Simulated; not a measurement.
**LuTl: a trial structure relaxed**

The task: take a trial cell of LuTl to zero force and stress.

Program: an electronic-structure code. Level of theory: DFT PBE, scalar-relativistic, plane waves, PAW. These are calculated values, not measurements.

1 further run of the same task is left out (it didn't finish).

**1. The starting structure**

The structure is cubic, space group F-43m (No. 216). The conventional cell has a = 6.509 Å, b = 6.509 Å, c = 6.509 Å, α = 90.00°, β = 90.00°, γ = 90.00°. Lu (site symmetry -43m) has 4 Tl at 2.82 Å as nearest neighbours. Tl (site symmetry -43m) is surrounded by 4 Lu at 2.82 Å.

Coordinates:

```cif
data_structure
_symmetry_space_group_name_H-M 'P 1'
_symmetry_Int_Tables_number 1
_cell_length_a 4.6023
_cell_length_b 4.6023
_cell_length_c 4.6023
_cell_angle_alpha 60.000
_cell_angle_beta 60.000
_cell_angle_gamma 60.000
_cell_volume 68.93
loop_
_atom_site_label
_atom_site_type_symbol
_atom_site_fract_x
_atom_site_fract_y
_atom_site_fract_z
_atom_site_occupancy
Lu1 Lu 0.00000 0.00000 0.00000 1
Tl1 Tl 0.75000 0.75000 0.75000 1
```

A structure generator made this guess: species swapped into a database cell of SiGe (F-43m, No. 216), with Lu on the Si sites and Tl on the Ge sites. The dimensions are guesses.

**2. Probe: one point on a coarse mesh**

The input, input.yaml:

```yaml
crystal:
  lattice:
    - [0.0, 3.25434758, 3.25434758]
    - [3.25434758, 0.0, 3.25434758]
    - [3.25434758, 3.25434758, 0.0]
  atoms:
    - { symbol: Lu, position: [0.0, 0.0, 0.0] }
    - { symbol: Tl, position: [0.75, 0.75, 0.75] }
basis:
  ecutwfc: 420
kpoints:
  mp_grid: { grid: [4, 4, 4] }
hamiltonian:
  xc: pbe
scf:
  occupations: { method: gaussian, width: 0.1 }
  lower_state_search: "off"
output:
  forces: true
  stress: true
  eigenvalues: true
```

Started as:

```bash
$ dft run input.yaml --threads 1 --pin off --max-ram 2560MiB --backend cpu --events-out ev --progress --plain --runs-dir out
```

The program printed (excerpt; [...] marks lines left out):

```text
[...]
SCF converged after 9 iterations
Free energy (F): -26174.936673 eV
[...]
E sigma→0 (E₀):  -26174.922640 eV
Entropy (-TS):   -0.028067 eV (-14.033 meV/atom)
Fermi energy:    9.557137 eV
[...]
--- Forces (eV/Å), atoms counted from 1 ---
  atom   1  Lu    -0.00000000     0.00000000     0.00000000
  atom   2  Tl     0.00000000    -0.00000000    -0.00000000
[...]
--- Stress (GPa, compression-positive) ---
        6.582406      -0.000000      -0.000000
       -0.000000       6.582406      -0.000000
       -0.000000      -0.000000       6.582406
  P = ⅓ Tr σ = 6.5824 GPa (65.824 kbar)
--- Band table (eV; the first three rows and the last of 8) ---
  k-point 0: bands = ["-47.3961", "-18.1087", "-18.1087", "-18.1087", "-2.3637", "-2.3637", "-2.3637", "-2.3322", "-2.3322", "1.2229", "3.8677", "3.8677", "3.8677", "3.8802", "3.8802", "3.8802", "3.8922", "9.2884", "9.2884", "9.2884", "12.1207", "12.1208", "13.0091"]
[...]
```

Wall time 1.6 s (1 thread of Arm Neoverse V2, shared host); peak memory 0.31 GiB.

The probe gives pressure 6.6 GPa, largest force 0.00 eV/Å, gap on this mesh none (metal). A cheap, loose relaxation comes first.

**3. Rough relaxation on the coarse mesh**

input.yaml, as its differences from that of step 2:

```diff
@@ -21 +21,6 @@
   eigenvalues: true
+relax:
+  adjacent_minimum: "off"
+  f_tol: 0.04
+  max_steps: 70
+  cell: { stress_tol: 0.4 }
```

Started as:

```bash
$ dft run input.yaml --threads 1 --pin off --max-ram 2560MiB --backend cpu --events-out ev --progress --plain --runs-dir out
```

The program printed:

```text
Warning: RAYON_NUM_THREADS=1 ignored (pool sized by the plan → 1); use --threads N
Engine: dft, aarch64-unknown-linux-gnu
Pseudopotentials: kind: paw
Pseudopotential: Lu, paw, valence charge 25, recommended cutoff 420 eV (normal), Lu.paw
Pseudopotential: Tl, paw, valence charge 13, recommended cutoff 420 eV (normal), Tl.paw
Functional definition: PBE
  parameter kappa = 0.804
  parameter beta = 0.06672455060314922
  exchange = pbe_x(kappa = kappa, mu = beta*pi^2/3)
  correlation = pbe_c(beta = beta)
Crystal: 2 atoms, lattice volume = 68.932 Å³
Basis set: ecut = 420 eV, 1363 PW (Γ), exchange–correlation on 64×64×64 points (8 copies of the dense FFT grid, shifted against one another)
Bands: 23, of which v1, the nominal top of the filled ones, is band 19 counted from 1 (18 counted from 0)
Symmetry: 24 space group operations
Space group: F-43m (ITA 216), of the structure as read, at distance tolerance 4.1e-5 Å
k-points: 8 of 64 (time reversal used)
Non-local potential: Lu, projectors of the file, l = 0: 3, l = 1: 2, l = 2: 2, l = 3: 3
Non-local potential: Tl, projectors of the file, l = 0: 2, l = 1: 2, l = 2: 2, l = 3: 1
PAW form: soft (Blöchl's): semilocal exchange-correlation on the pseudo side does not see the compensation charge
PAW one-centre angular grid: Lu, 590 points (default); XC on 64 Gauss nodes
PAW one-centre angular grid: Tl, 590 points (default); XC on 64 Gauss nodes
Initial density: superposition of atomic densities (neutral atoms: chi_scale 0, normalization atom), corrected by the library's trained network
Initial wavefunctions: pseudopotential atomic-orbital guess
Functional: x = pbe(κ = 0.804, μ = 0.2195149727645171), c = pbe(β = 0.06672455060314922)
SCF iter   1: F=—  HF=-26174.937240 eV  |F-HF|=—  |Δ(HF+E_count)|=         —  Δρ=2.71e-3  dr2=8.35e-3  ethr=1.77e-3  ⟨swp⟩=5.1  Hψ=944  notcnv=0
preconditioner: auto → LDOS  [metal: Δε(μ)=0.087 eV  Ē_g=9.220 eV  σ=0.100 eV  W_gap=0.44  n_scr=14 (ndim 8)  ℏωp=24.5 eV  f_vac=0.026  D(μ)=5.60/eV (n_scr^D=58)  β→1.0]
SCF iter   2: F=—  HF=-26174.937745 eV  |F-HF|=—  |Δ(HF+E_count)|=   5.04e-4  Δρ=2.01e-3  dr2=2.32e-3  ethr=2.20e-5  ⟨swp⟩=3.2  Hψ=568  notcnv=0
SCF iter   3: F=—  HF=-26174.937438 eV  |F-HF|=—  |Δ(HF+E_count)|=   3.06e-4  Δρ=1.53e-3  dr2=2.11e-3  ethr=6.11e-6  ⟨swp⟩=3.0  Hψ=394  notcnv=0
SCF iter   4: F=—  HF=-26174.936789 eV  |F-HF|=—  |Δ(HF+E_count)|=   6.49e-4  Δρ=7.83e-4  dr2=8.48e-4  ethr=5.54e-6  ⟨swp⟩=2.2  Hψ=402  notcnv=0
SCF iter   5: F=—  HF=-26174.936685 eV  |F-HF|=—  |Δ(HF+E_count)|=   1.04e-4  Δρ=4.76e-4  dr2=2.73e-4  ethr=2.23e-6  ⟨swp⟩=2.0  Hψ=282  notcnv=0
SCF iter   6: F=—  HF=-26174.936667 eV  |F-HF|=—  |Δ(HF+E_count)|=   1.86e-5  Δρ=1.88e-4  dr2=4.26e-5  ethr=7.18e-7  ⟨swp⟩=2.2  Hψ=307  notcnv=0
SCF iter   7: F=—  HF=-26174.936672 eV  |F-HF|=—  |Δ(HF+E_count)|=   5.22e-6  Δρ=7.89e-5  dr2=6.08e-6  ethr=1.12e-7  ⟨swp⟩=2.0  Hψ=294  notcnv=0
SCF iter   8: F=—  HF=-26174.936673 eV  |F-HF|=—  |Δ(HF+E_count)|=   1.54e-6  Δρ=2.63e-5  dr2=4.90e-7  ethr=1.60e-8  ⟨swp⟩=2.0  Hψ=312  notcnv=0
SCF iter   9: F=-26174.936673 eV  HF=-26174.936673 eV  |F-HF|=2.72e-8  |Δ(HF+E_count)|=   1.12e-7  Δρ=7.00e-6  dr2=1.82e-8  ethr=2.63e-10  ⟨swp⟩=6.5  Hψ=1299  notcnv=0
SCF 1 converged in 9 iterations: F = -26174.936673 eV  dr2 = 1.82e-8
relax step   1: F+E_penalty+E_count = -26174.93667345 eV  Δ(F+E_penalty+E_count) = +0.000e0 eV  max|allowed force component| = 2.405e-16 eV/Å  Δτ_max = 0.0000 Å  P = +6.582 GPa  Ω = 68.932 Å³  (9 SCF iters, dr2 threshold 1.00e-7 eV, accepted)
Crystal: 2 atoms, lattice volume = 79.513 Å³
Basis set: ecut = 420 eV, 1471 PW (Γ), exchange–correlation on 64×64×64 points (8 copies of the dense FFT grid, shifted against one another)
Initial density: handed on by an earlier stage of this run
Initial wavefunctions: those handed on with the density
iter 1 solved again at ethr=1.97e-4 eV; its pass at ethr=3.10e-3 eV (dr2=7.48e-2 eV) is discarded
SCF iter   1: F=—  HF=-26175.178797 eV  |F-HF|=—  |Δ(HF+E_count)|=         —  Δρ=6.55e-3  dr2=7.51e-2  ethr=1.97e-4  ⟨swp⟩=2.0  Hψ=1596  notcnv=0
preconditioner: auto → LDOS  [metal: Δε(μ)=0.048 eV  Ē_g=9.086 eV  σ=0.100 eV  W_gap=0.26  n_scr=14 (ndim 8)  ℏωp=22.8 eV  f_vac=0.067  D(μ)=6.66/eV (n_scr^D=64)  β→1.0]
SCF iter   2: F=—  HF=-26175.159120 eV  |F-HF|=—  |Δ(HF+E_count)|=   1.97e-2  Δρ=5.04e-3  dr2=2.55e-2  ethr=1.97e-4  ⟨swp⟩=2.1  Hψ=332  notcnv=0
SCF iter   3: F=—  HF=-26175.157774 eV  |F-HF|=—  |Δ(HF+E_count)|=   1.35e-3  Δρ=3.00e-3  dr2=1.42e-2  ethr=6.70e-5  ⟨swp⟩=3.1  Hψ=480  notcnv=0
SCF iter   4: F=—  HF=-26175.156684 eV  |F-HF|=—  |Δ(HF+E_count)|=   1.09e-3  Δρ=2.46e-3  dr2=1.01e-2  ethr=3.75e-5  ⟨swp⟩=3.0  Hψ=456  notcnv=0
SCF iter   5: F=—  HF=-26175.152275 eV  |F-HF|=—  |Δ(HF+E_count)|=   4.41e-3  Δρ=1.29e-3  dr2=1.93e-3  ethr=2.65e-5  ⟨swp⟩=3.5  Hψ=474  notcnv=0
SCF iter   6: F=—  HF=-26175.152595 eV  |F-HF|=—  |Δ(HF+E_count)|=   3.20e-4  Δρ=4.54e-4  dr2=2.56e-4  ethr=5.08e-6  ⟨swp⟩=2.1  Hψ=385  notcnv=0
SCF iter   7: F=—  HF=-26175.152626 eV  |F-HF|=—  |Δ(HF+E_count)|=   3.07e-5  Δρ=2.25e-4  dr2=4.76e-5  ethr=6.75e-7  ⟨swp⟩=3.0  Hψ=448  notcnv=0
SCF iter   8: F=—  HF=-26175.152647 eV  |F-HF|=—  |Δ(HF+E_count)|=   2.08e-5  Δρ=8.56e-5  dr2=3.38e-6  ethr=1.25e-7  ⟨swp⟩=2.8  Hψ=330  notcnv=0
SCF iter   9: F=—  HF=-26175.152652 eV  |F-HF|=—  |Δ(HF+E_count)|=   4.77e-6  Δρ=2.63e-5  dr2=3.21e-7  ethr=8.89e-9  ⟨swp⟩=3.0  Hψ=460  notcnv=0
SCF iter  10: F=-26175.152652 eV  HF=-26175.152652 eV  |F-HF|=3.10e-8  |Δ(HF+E_count)|=  6.48e-10  Δρ=7.26e-6  dr2=2.32e-8  ethr=5.26e-10  ⟨swp⟩=9.9  Hψ=1194  notcnv=0
SCF 2 converged in 10 iterations: F = -26175.152652 eV  dr2 = 2.32e-8
relax step   2: F+E_penalty+E_count = -26175.15265177 eV  Δ(F+E_penalty+E_count) = -2.160e-1 eV  max|allowed force component| = 8.327e-17 eV/Å  Δτ_max = 0.0000 Å  P = +0.745 GPa  Ω = 79.513 Å³  energy of the carried Pulay correction = -2.530e-3 eV  (10 SCF iters, dr2 threshold 2.00e-7 eV, accepted)
Crystal: 2 atoms, lattice volume = 81.101 Å³
Basis set: ecut = 420 eV, 1591 PW (Γ), exchange–correlation on 64×64×64 points (8 copies of the dense FFT grid, shifted against one another)
iter 1 solved again at ethr=3.46e-6 eV; its pass at ethr=3.10e-3 eV (dr2=1.31e-3 eV) is discarded
SCF iter   1: F=—  HF=-26175.157230 eV  |F-HF|=—  |Δ(HF+E_count)|=         —  Δρ=8.09e-4  dr2=1.13e-3  ethr=3.46e-6  ⟨swp⟩=3.2  Hψ=1428  notcnv=0
preconditioner: auto → LDOS  [metal: Δε(μ)=0.052 eV  Ē_g=8.980 eV  σ=0.100 eV  W_gap=0.28  n_scr=14 (ndim 8)  ℏωp=22.6 eV  f_vac=0.066  D(μ)=6.61/eV (n_scr^D=64)  β→1.0]
SCF iter   2: F=—  HF=-26175.156937 eV  |F-HF|=—  |Δ(HF+E_count)|=   2.93e-4  Δρ=6.01e-4  dr2=3.43e-4  ethr=2.98e-6  ⟨swp⟩=2.6  Hψ=343  notcnv=0
SCF iter   3: F=—  HF=-26175.156916 eV  |F-HF|=—  |Δ(HF+E_count)|=   2.19e-5  Δρ=3.33e-4  dr2=1.96e-4  ethr=9.04e-7  ⟨swp⟩=3.1  Hψ=409  notcnv=0
SCF iter   4: F=—  HF=-26175.156907 eV  |F-HF|=—  |Δ(HF+E_count)|=   8.96e-6  Δρ=2.67e-4  dr2=1.24e-4  ethr=5.17e-7  ⟨swp⟩=2.9  Hψ=410  notcnv=0
SCF iter   5: F=—  HF=-26175.156854 eV  |F-HF|=—  |Δ(HF+E_count)|=   5.23e-5  Δρ=1.36e-4  dr2=2.85e-5  ethr=3.26e-7  ⟨swp⟩=3.4  Hψ=486  notcnv=0
SCF iter   6: F=—  HF=-26175.156853 eV  |F-HF|=—  |Δ(HF+E_count)|=   1.78e-6  Δρ=4.92e-5  dr2=3.80e-6  ethr=7.50e-8  ⟨swp⟩=2.2  Hψ=282  notcnv=0
SCF iter   7: F=—  HF=-26175.156853 eV  |F-HF|=—  |Δ(HF+E_count)|=   8.77e-7  Δρ=2.22e-5  dr2=4.30e-7  ethr=1.00e-8  ⟨swp⟩=2.8  Hψ=373  notcnv=0
SCF iter   8: F=-26175.156854 eV  HF=-26175.156854 eV  |F-HF|=3.91e-8  |Δ(HF+E_count)|=   2.34e-7  Δρ=7.09e-6  dr2=3.27e-8  ethr=5.26e-10  ⟨swp⟩=9.0  Hψ=1192  notcnv=0
SCF 3 converged in 8 iterations: F = -26175.156854 eV  dr2 = 3.27e-8
relax step   3: F+E_penalty+E_count = -26175.15685371 eV  Δ(F+E_penalty+E_count) = -4.202e-3 eV  max|allowed force component| = 1.203e-16 eV/Å  Δτ_max = 0.0000 Å  P = +0.182 GPa  Ω = 81.101 Å³  energy of the carried Pulay correction = -2.871e-3 eV  (8 SCF iters, dr2 threshold 2.00e-7 eV, accepted)
Basis set: ecut = 420 eV, 1591 PW (Γ), exchange–correlation on 72×72×72 points (8 copies of the dense FFT grid, shifted against one another)
Initial wavefunctions: pseudopotential atomic-orbital guess (no wavefunctions were taken with the density)
iter 1 solved again at ethr=4.88e-8 eV; its pass at ethr=3.10e-3 eV (dr2=1.85e-5 eV) is discarded
SCF iter   1: F=—  HF=-26175.159486 eV  |F-HF|=—  |Δ(HF+E_count)|=         —  Δρ=2.50e-4  dr2=7.02e-6  ethr=4.88e-8  ⟨swp⟩=4.8  Hψ=1674  notcnv=0
preconditioner: auto → LDOS  [metal: Δε(μ)=0.057 eV  Ē_g=8.969 eV  σ=0.100 eV  W_gap=0.31  n_scr=14 (ndim 8)  ℏωp=22.6 eV  f_vac=0.063  D(μ)=6.58/eV (n_scr^D=64)  β→1.0]
SCF iter   2: F=—  HF=-26175.159656 eV  |F-HF|=—  |Δ(HF+E_count)|=   1.70e-4  Δρ=1.81e-4  dr2=1.76e-5  ethr=1.85e-8  ⟨swp⟩=3.4  Hψ=458  notcnv=0
SCF iter   3: F=—  HF=-26175.159630 eV  |F-HF|=—  |Δ(HF+E_count)|=   2.68e-5  Δρ=5.21e-5  dr2=1.57e-6  ethr=1.85e-8  ⟨swp⟩=3.1  Hψ=437  notcnv=0
SCF iter   4: F=—  HF=-26175.159625 eV  |F-HF|=—  |Δ(HF+E_count)|=   4.75e-6  Δρ=6.71e-6  dr2=3.60e-8  ethr=4.13e-9  ⟨swp⟩=3.0  Hψ=401  notcnv=0
SCF iter   5: F=—  HF=-26175.159625 eV  |F-HF|=—  |Δ(HF+E_count)|=  1.09e-10  Δρ=3.88e-6  dr2=1.04e-8  ethr=9.48e-11  ⟨swp⟩=2.8  Hψ=392  notcnv=0
SCF iter   6: F=-26175.159625 eV  HF=-26175.159625 eV  |F-HF|=8.37e-11  |Δ(HF+E_count)|=   3.92e-9  Δρ=4.51e-7  dr2=2.11e-10  ethr=3.37e-12  ⟨swp⟩=6.0  Hψ=1185  notcnv=0
SCF 4 converged in 6 iterations: F = -26175.159625 eV  dr2 = 2.11e-10
relax step   4: F+E_penalty+E_count = -26175.15962488 eV  Δ(F+E_penalty+E_count) = -2.771e-3 eV  max|allowed force component| = 9.714e-17 eV/Å  Δτ_max = 0.0000 Å  P = +0.178 GPa  Ω = 81.101 Å³  stress off target by 1.78e-1 GPa  SCF on the basis re-selected at this cell (its energy is not comparable with the rows above)  (6 SCF iters)
basis re-selected at this cell: Δ(F+E_penalty+E_count) = -2.771e-3 eV, ΔP = -0.004 GPa vs the last step (what re-selecting the basis moved, of the pressure what is left beyond the Pulay correction that the steps carried, after the strain that the cell walked since its last selection, with what the two solves' SCF thresholds leave and, on support functions, any second-order correction that the steps lacked; it is no measure of the basis error at this ecutwfc). The dense FFT grid was sized anew with the basis: this SCF ran on 36×36×36 points, the steps before it on 32×32×32, so part of this shift can come from that change (see relax.cell in the input reference). This SCF's stress stands 1.78e-1 GPa from its target on what of the cell is left free (relax.cell.stress_tol is 4.00e-1 GPa) and its largest allowed force component is 9.71e-17 eV/Å (relax.f_tol is 4.00e-2 eV/Å): within both
SCF converged after 6 iterations
Free energy (F): -26175.159625 eV
Harris-Foulkes:  -26175.159625 eV  (|F-HF|=8.37e-11)
Internal energy: -26175.126696 eV  (E = F + TS)
E sigma→0 (E₀):  -26175.143160 eV
Entropy (-TS):   -0.032929 eV (-16.465 meV/atom)
Fermi energy:    7.698328 eV
--- Per-component energies (eV) ---
  E_band       = -209.844477
  E_kinetic    = 747.740967
  E_local      = -9408.611014  (includes V_loc(G=0)·N_el)
  E_nonlocal   = 894.230688
  E_hartree    = 3937.272177
  E_xc         = -446.203694
  E_vxc        = -397.042588  (∫ρ·V_xc dr)
  E_paw        = -17538.835920  (= ΣΔE_a)
  E_vpaw       = 79.292197  (= ΣTr[D̂ρ^β])
  E_aug_tail   = 0.000064  (compensation charges beyond the density's cutoff)
  E_ewald      = -4360.719965
  E_smearing   = -0.032929  (= −TS)
  E_closure    = -0.000000  (closes the sum)
  Σ components = -26175.159625   (vs F -26175.159625, Δ=0.00e0)
--- Forces (eV/Å), atoms counted from 1 ---
  atom   1  Lu    -0.00000000     0.00000000     0.00000000
  atom   2  Tl     0.00000000    -0.00000000    -0.00000000
  max |Σ_I F_I| component: 5.09e-17 eV/Å
--- Stress (GPa, compression-positive) ---
        0.177516       0.000000      -0.000000
       -0.000000       0.177516      -0.000000
       -0.000000      -0.000000       0.177516
  P = ⅓ Tr σ = 0.1775 GPa (1.775 kbar)
--- Band table (eV; the first three rows and the last of 8) ---
  k-point 0: bands = ["-49.6608", "-20.3167", "-20.3167", "-20.3167", "-3.9650", "-3.9650", "-3.9650", "-3.9180", "-3.9180", "-0.0797", "1.6278", "1.6278", "1.6278", "1.6360", "1.6360", "1.6360", "1.6603", "7.4934", "7.4934", "7.4934", "9.9136", "9.9136", "10.3408"]
  k-point 1: bands = ["-49.6607", "-20.3214", "-20.3171", "-20.3171", "-3.9881", "-3.9680", "-3.9680", "-3.9120", "-3.9120", "0.3657", "1.6295", "1.6295", "1.6306", "1.6357", "1.6357", "1.6361", "1.6699", "6.2686", "7.6569", "7.6569", "9.7945", "9.7945", "11.1409"]
  k-point 2: bands = ["-49.6606", "-20.3260", "-20.3175", "-20.3175", "-4.0117", "-3.9669", "-3.9669", "-3.9100", "-3.9100", "0.9305", "1.6292", "1.6292", "1.6363", "1.6376", "1.6376", "1.6398", "1.6814", "5.3635", "7.7345", "7.7345", "9.6259", "10.1382", "10.1382"]
  k-point 7: bands = ["-49.6606", "-20.3243", "-20.3215", "-20.3189", "-4.0038", "-3.9931", "-3.9720", "-3.9096", "-3.8994", "1.2971", "1.6269", "1.6316", "1.6363", "1.6370", "1.6376", "1.6403", "1.7087", "5.9589", "6.4999", "7.7135", "8.8737", "9.9677", "10.1465"]
--- Relaxed structure (3 steps of the walk, 3 accepted, 1 SCFs on fresh bases) ---
  F+E_penalty+E_count = -26175.15962488 eV   max|allowed force component| = 9.714e-17 eV/Å   (the final SCF, on the basis selected at the relaxed cell)
  cell:  # Å, volume = 81.1006 Å³
    - [1.6305190505265893e-33, 3.435563667241114, 3.435563667241114]
    - [3.435563667241114, 1.528611609868677e-33, 3.435563667241114]
    - [3.435563667241114, 3.435563667241114, 3.6686678636848253e-33]
  atoms:
    - { symbol: Lu, position: [-4.399062761845019e-33, 4.0834349403673494e-33, 2.189668011501332e-33] }
    - { symbol: Tl, position: [0.75, 0.75, 0.75] }
```

Run time: 7.5 s. Hardware: 1 thread of Arm Neoverse V2, shared host; peak memory 0.34 GiB.

The steps of the relaxation:

| step | E - E(step 1) (eV/cell) | largest force component (eV/Å) | pressure (GPa) | volume (Å³) |
| --- | --- | --- | --- | --- |
| 1 | 0.0000 | 0.0000 | 6.58 | 68.93 |
| 2 | -0.2160 | 0.0000 | 0.75 | 79.51 |
| 3 | -0.2202 | 0.0000 | 0.18 | 81.10 |
| 4 | -0.2230 | 0.0000 | 0.18 | 81.10 |

Step 1 is the start. Step 4 repeats the geometry before it on a plane-wave basis chosen anew for that cell, so its energy need not be comparable with the rows above.

Lengths and angles in the start's conventional setting:

|  | before | after | change |
| --- | --- | --- | --- |
| a (Å) | 6.509 | 6.871 | +5.6 % |
| b (Å) | 6.509 | 6.871 | +5.6 % |
| c (Å) | 6.509 | 6.871 | +5.6 % |
| volume (Å³/atom) | 34.47 | 40.55 | +17.7 % |
| shortest distance (Å) | 2.818 | 2.975 | +5.6 % |
| space group (0.01 Å) | F-43m | F-43m | same |

The run keeps the 24 symmetry operations of the start, so it could not have lowered the symmetry.

**4. Full relaxation**

The end of the coarse run is made exact in the group found at a tolerance of 0.06 Å and reduced to its primitive cell.

The input, input.yaml:

```yaml
crystal:
  lattice:
    - [0.0, 3.4355636672, 3.4355636672]
    - [3.4355636672, 0.0, 3.4355636672]
    - [3.4355636672, 3.4355636672, 0.0]
  atoms:
    - { symbol: Lu, position: [0.0, 0.0, 0.0] }
    - { symbol: Tl, position: [0.25, 0.25, 0.25] }
basis:
  ecutwfc: 420
kpoints:
  mp_grid: { grid: [14, 14, 14] }
hamiltonian:
  xc: pbe
scf:
  occupations: { method: gaussian, width: 0.1 }
output:
  forces: true
  stress: true
  eigenvalues: true
relax:
  adjacent_minimum: "off"
  f_tol: 0.01
  max_steps: 80
  cell: { stress_tol: 0.05 }
```

Started as:

```bash
$ dft run input.yaml --threads 1 --pin off --max-ram 2560MiB --backend cpu --events-out ev --progress --plain --runs-dir out
```

The program printed (excerpt; [...] marks lines left out):

```text
Warning: RAYON_NUM_THREADS=1 ignored (pool sized by the plan → 1); use --threads N
[...]
[... 4 set-up lines as earlier in the session ...]
[...]
Crystal: 2 atoms, lattice volume = 81.101 Å³
Basis set: ecut = 420 eV, 1591 PW (Γ), exchange–correlation on 72×72×72 points (8 copies of the dense FFT grid, shifted against one another)
Bands: 23, of which v1, the nominal top of the filled ones, is band 19 counted from 1 (18 counted from 0)
[... 1 set-up line as earlier in the session ...]
Space group: F-43m (ITA 216), of the structure as read, at distance tolerance 4.3e-5 Å
k-points: 104 of 2744 (time reversal used)
[...]
--- Forces (eV/Å), atoms counted from 1 ---
  atom   1  Lu     0.00000000    -0.00000000    -0.00000000
  atom   2  Tl    -0.00000000     0.00000000     0.00000000
[...]
--- Stress (GPa, compression-positive) ---
        0.000152       0.000000       0.000000
        0.000000       0.000152      -0.000000
        0.000000      -0.000000       0.000152
  P = ⅓ Tr σ = 0.0002 GPa (0.002 kbar)
--- Band table (eV; the first three rows and the last of 104) ---
[... band rows left out ...]
[...]
--- Relaxed structure (2 steps of the walk, 2 accepted, 1 SCFs on fresh bases) ---
  F+E_penalty+E_count = -26175.12387215 eV   max|allowed force component| = 1.897e-16 eV/Å   (the final SCF, on the basis selected at the relaxed cell)
  cell:  # Å, volume = 81.7814 Å³
    - [9.617514712090426e-34, 3.4451500384467666, 3.4451500384467666]
    - [3.4451500384467666, -7.70675019975458e-34, 3.4451500384467666]
    - [3.4451500384467666, 3.4451500384467666, -4.0762976263164716e-34]
  atoms:
    - { symbol: Lu, position: [-7.941639331551794e-34, 5.6992941085254054e-34, 9.249674044983855e-34] }
    - { symbol: Tl, position: [0.25, 0.25, 0.25] }
```

It took 70 s on 1 thread of Arm Neoverse V2, shared host; peak memory 0.51 GiB.

The steps of the relaxation:

| step | energy from step 1 (eV/cell) | largest force component (eV/Å) | pressure (GPa) | volume (Å³) |
| --- | --- | --- | --- | --- |
| 1 | 0.0000 | 0.0000 | 0.22 | 81.10 |
| 2 | -0.0003 | 0.0000 | 0.00 | 81.78 |
| 3 | -0.0005 | 0.0000 | 0.00 | 81.78 |

Step 1 is the start. Step 3 repeats the geometry before it on a plane-wave basis chosen anew for that cell, so its energy need not be comparable with the rows above.

Lengths and angles in the start's conventional setting:

|  | before | after | change |
| --- | --- | --- | --- |
| a (Å) | 6.871 | 6.890 | +0.3 % |
| b (Å) | 6.871 | 6.890 | +0.3 % |
| c (Å) | 6.871 | 6.890 | +0.3 % |
| volume (Å³/atom) | 40.55 | 40.89 | +0.8 % |
| shortest distance (Å) | 2.975 | 2.984 | +0.3 % |
| space group (0.01 Å) | F-43m | F-43m | same |

Forces and stress were held to the start's 24 operations: a distortion of lower symmetry was not tested.

**5. What came out**

| quantity | value |
| --- | --- |
| symmetry at the end (tolerance 0.05 Å) | space group F-43m (No. 216) |
| conventional cell | a = 6.890 Å, b = 6.890 Å, c = 6.890 Å, α = 90.00°, β = 90.00°, γ = 90.00° |
| volume | 40.89 Å³/atom |
| energy over the elements | +0.73 eV/atom |
| gap on the mesh | none (metal) |

What this shows: The space group F-43m (No. 216) is kept, and the volume per atom grows by 18.6 % from the first guess. With a positive formation energy it can't be a ground state. No finished test with a distortion of lower symmetry is shown, so the end may be a saddle point. The runs treat Lu, Tl without spin-orbit coupling.
